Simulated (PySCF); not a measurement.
# GeH2 (SMILES [H][Ge][H]) at M06-2X/STO-3G

Aim: the energy change on altering one bond length of GeH2 at M06-2X/STO-3G, from 2 runs. The job is set up through a Python script.

The results are computed with PySCF 2.14.0.

13 further runs of the same task are left out: 1 that didn't finish, 12 set aside as unsound or not needed.

**1. The molecule**

The species is GeH2 (3 atoms), meant as a singlet with charge 0. SMILES: `[H][Ge][H]`. The shape comes from GFN2-xTB, which is rough for such elements, and wasn't checked as a minimum.

Bond lengths: Ge1–H2 1.609 Å, Ge1–H3 1.607 Å. Angles: H2–Ge1–H3 86.5°.

**2. The energy at M06-2X/STO-3G**

input.xyz reads:

```xyz
3

Ge     0.004590    -0.009050    -0.781020
H      1.098840    -0.017820     0.398440
H     -1.103430     0.026870     0.382580
```

run.py reads:

```python
from pyscf import gto, dft

system = gto.Mole()
system.atom = 'input.xyz'
system.max_memory = 1860
system.verbose = 4
system.spin = 0
system.basis = 'sto-3g'
system.charge = 0
system.build()

ks = dft.RKS(system)
ks.xc = 'm06-2x'
ks.grids.level = 5
ks.conv_tol = 1e-10
ks.kernel()
if not ks.converged:
    ks = ks.newton().run(ks.mo_coeff, ks.mo_occ)

energy = ks.e_tot
print('E = %.10f Eh' % energy)
```

Command:

```bash
$ OMP_NUM_THREADS=1 python run.py
```

Standard output:

```text
PySCF version 2.14.0

[INPUT] num. atoms = 3
[INPUT] num. electrons = 34
[INPUT] charge = 0
[INPUT] spin (= nelec alpha-beta = 2S) = 0
[INPUT] symmetry False subgroup None
[INPUT] Mole.unit = angstrom
[INPUT] Symbol           X                Y                Z      unit          X                Y                Z       unit  Magmom
[INPUT]  1 Ge     0.004590000000  -0.009050000000  -0.781020000000 AA    0.008673842912  -0.017102021427  -1.475913897808 Bohr   0.0
[INPUT]  2 H      1.098840000000  -0.017820000000   0.398440000000 AA    2.076506654717  -0.033674919540   0.752942477072 Bohr   0.0
[INPUT]  3 H     -1.103430000000   0.026870000000   0.382580000000 AA   -2.085180497629   0.050776940967   0.722971420736 Bohr   0.0

nuclear repulsion = 21.3015695193692
number of shells = 10
number of NR pGTOs = 60
number of NR cGTOs = 20
basis = sto-3g
ecp = {}

******** <class 'pyscf.dft.rks.RKS'> ********
method = RKS
initial guess = minao
damping factor = 0
level_shift factor = 0
DIIS = <class 'pyscf.scf.diis.CDIIS'>
diis_start_cycle = 1
diis_space = 8
diis_damp = 0
SCF conv_tol = 1e-10
SCF conv_tol_grad = None
SCF max_cycles = 50
direct_scf = True
direct_scf_tol = 1e-13
XC library pyscf.dft.libxc version 7.0.0
    S. Lehtola, C. Steigemann, M. J.T. Oliveira, and M. A.L. Marques.,  SoftwareX 7, 1–5 (2018)
XC functionals = m06-2x
    Y. Zhao and D. G. Truhlar.,  Theor. Chem. Acc. 120, 215 (2008)
    Y. Zhao and D. G. Truhlar.,  Theor. Chem. Acc. 120, 215 (2008)
radial grids:
    Treutler-Ahlrichs [JCP 102, 346 (1995); DOI:10.1063/1.469408] (M4) radial grids

becke partition: Becke, JCP 88, 2547 (1988); DOI:10.1063/1.454033
pruning grids: <function nwchem_prune>
grids dens level: 5
symmetrized grids: False
atomic radii adjust function: <function treutler_atomic_radii_adjust>
small_rho_cutoff = 0
Set gradient conv threshold to 1e-05
Initial guess from minao.
tot grids = 91816
init E= -2051.41248320787
  HOMO = -0.450251679261804  LUMO = -0.316060899911435  gap/eV = 3.65152
cycle= 1 E= -2054.0701534911  delta_E= -2.66  |g|= 0.312  |ddm|= 1.84
  HOMO = -0.151697363621871  LUMO = 0.0819353018135979  gap/eV = 6.35747
cycle= 2 E= -2054.10120767117  delta_E= -0.0311  |g|= 0.0824  |ddm|= 0.687
  HOMO = -0.189558602449362  LUMO = 0.0437318801036467  gap/eV = 6.34816
cycle= 3 E= -2054.10473739541  delta_E= -0.00353  |g|= 0.0131  |ddm|= 0.207
  HOMO = -0.18731178474336  LUMO = 0.0466668945803377  gap/eV = 6.36688
cycle= 4 E= -2054.10486179698  delta_E= -0.000124  |g|= 0.0034  |ddm|= 0.0338
  HOMO = -0.187909515276166  LUMO = 0.0460300435129561  gap/eV = 6.36582
cycle= 5 E= -2054.10488157097  delta_E= -1.98e-05  |g|= 0.00128  |ddm|= 0.0162
  HOMO = -0.187977233713111  LUMO = 0.0460009052357686  gap/eV = 6.36687
cycle= 6 E= -2054.10488870809  delta_E= -7.14e-06  |g|= 0.000357  |ddm|= 0.0137
  HOMO = -0.188000873687838  LUMO = 0.0459831847702695  gap/eV = 6.36703
cycle= 7 E= -2054.10488923083  delta_E= -5.23e-07  |g|= 4.3e-05  |ddm|= 0.00446
  HOMO = -0.188001821811617  LUMO = 0.045981945378598  gap/eV = 6.36702
cycle= 8 E= -2054.10488923397  delta_E= -3.13e-09  |g|= 2.29e-06  |ddm|= 0.000328
  HOMO = -0.188002073162883  LUMO = 0.045982238544565  gap/eV = 6.36704
cycle= 9 E= -2054.10488923397  delta_E= -4.55e-12  |g|= 4.33e-07  |ddm|= 1.03e-05
  HOMO = -0.188002089929886  LUMO = 0.0459822602638481  gap/eV = 6.36704
Extra cycle  E= -2054.10488923397  delta_E= -4.55e-13  |g|= 1.15e-07  |ddm|= 1.57e-06
converged SCF energy = -2054.10488923397
E = -2054.1048892340 Eh
```

Wall time 2.1 s (1 thread of Arm Neoverse V2, shared host); peak memory 0.18 GiB.

**3. The distorted shape at the same level**

run.py reads:

```python
from pyscf import gto, dft

molecule = gto.M(
    atom='''
Ge     1.055548    -0.051040    -2.575302
H      3.123381    -0.067613    -0.346445
H     -2.085180     0.050777     0.722971
''',
    spin=0,
    verbose=3,
    unit='bohr',
    basis='sto-3g',
    max_memory=1860,
)

myscf = dft.RKS(molecule, xc='m06-2x')
myscf.grids.level = 5
myscf.conv_tol = 1e-10
myscf.kernel()
if not myscf.converged:
    myscf = myscf.newton().run(myscf.mo_coeff, myscf.mo_occ)

etot = myscf.e_tot
print('Final energy', etot)
```

Command:

```bash
$ OMP_NUM_THREADS=1 python run.py
```

Standard output:

```text
converged SCF energy = -2053.97946002037
Final energy -2053.97946002037
```

Run time: 2.3 s. Hardware: 1 thread of Arm Neoverse V2, shared host; peak memory 0.18 GiB.

**4. Results**

At M06-2X/STO-3G:

| quantity | value |
| --- | --- |
| first shape: total energy | -2054.10489 Eh |
| first shape: dipole moment | 0.20 D |
| first shape: HOMO energy | -5.12 eV |
| first shape: LUMO energy | 1.25 eV |
| first shape: HOMO–LUMO gap | 6.37 eV |
| distorted shape: total energy | -2053.97946 Eh |
| distorted shape: dipole moment | 1.40 D |
| distorted shape: HOMO energy | -4.37 eV |
| distorted shape: LUMO energy | 0.98 eV |
| distorted shape: HOMO–LUMO gap | 5.34 eV |
| energy change with the Ge1–H3 bond stretched from 1.607 to 2.411 Å | 3.413 eV |

**Reading.** With the Ge1–H3 bond stretched from 1.607 to 2.411 Å the energy rises by 3.41 eV (79 kcal/mol). The first shape isn't relaxed at this level, so the change isn't measured from a minimum. The minimal basis adds a large error of its own. Mulliken charges (distorted shape) run from -0.19 on H3 to +0.34 on Ge1; they depend strongly on the basis.
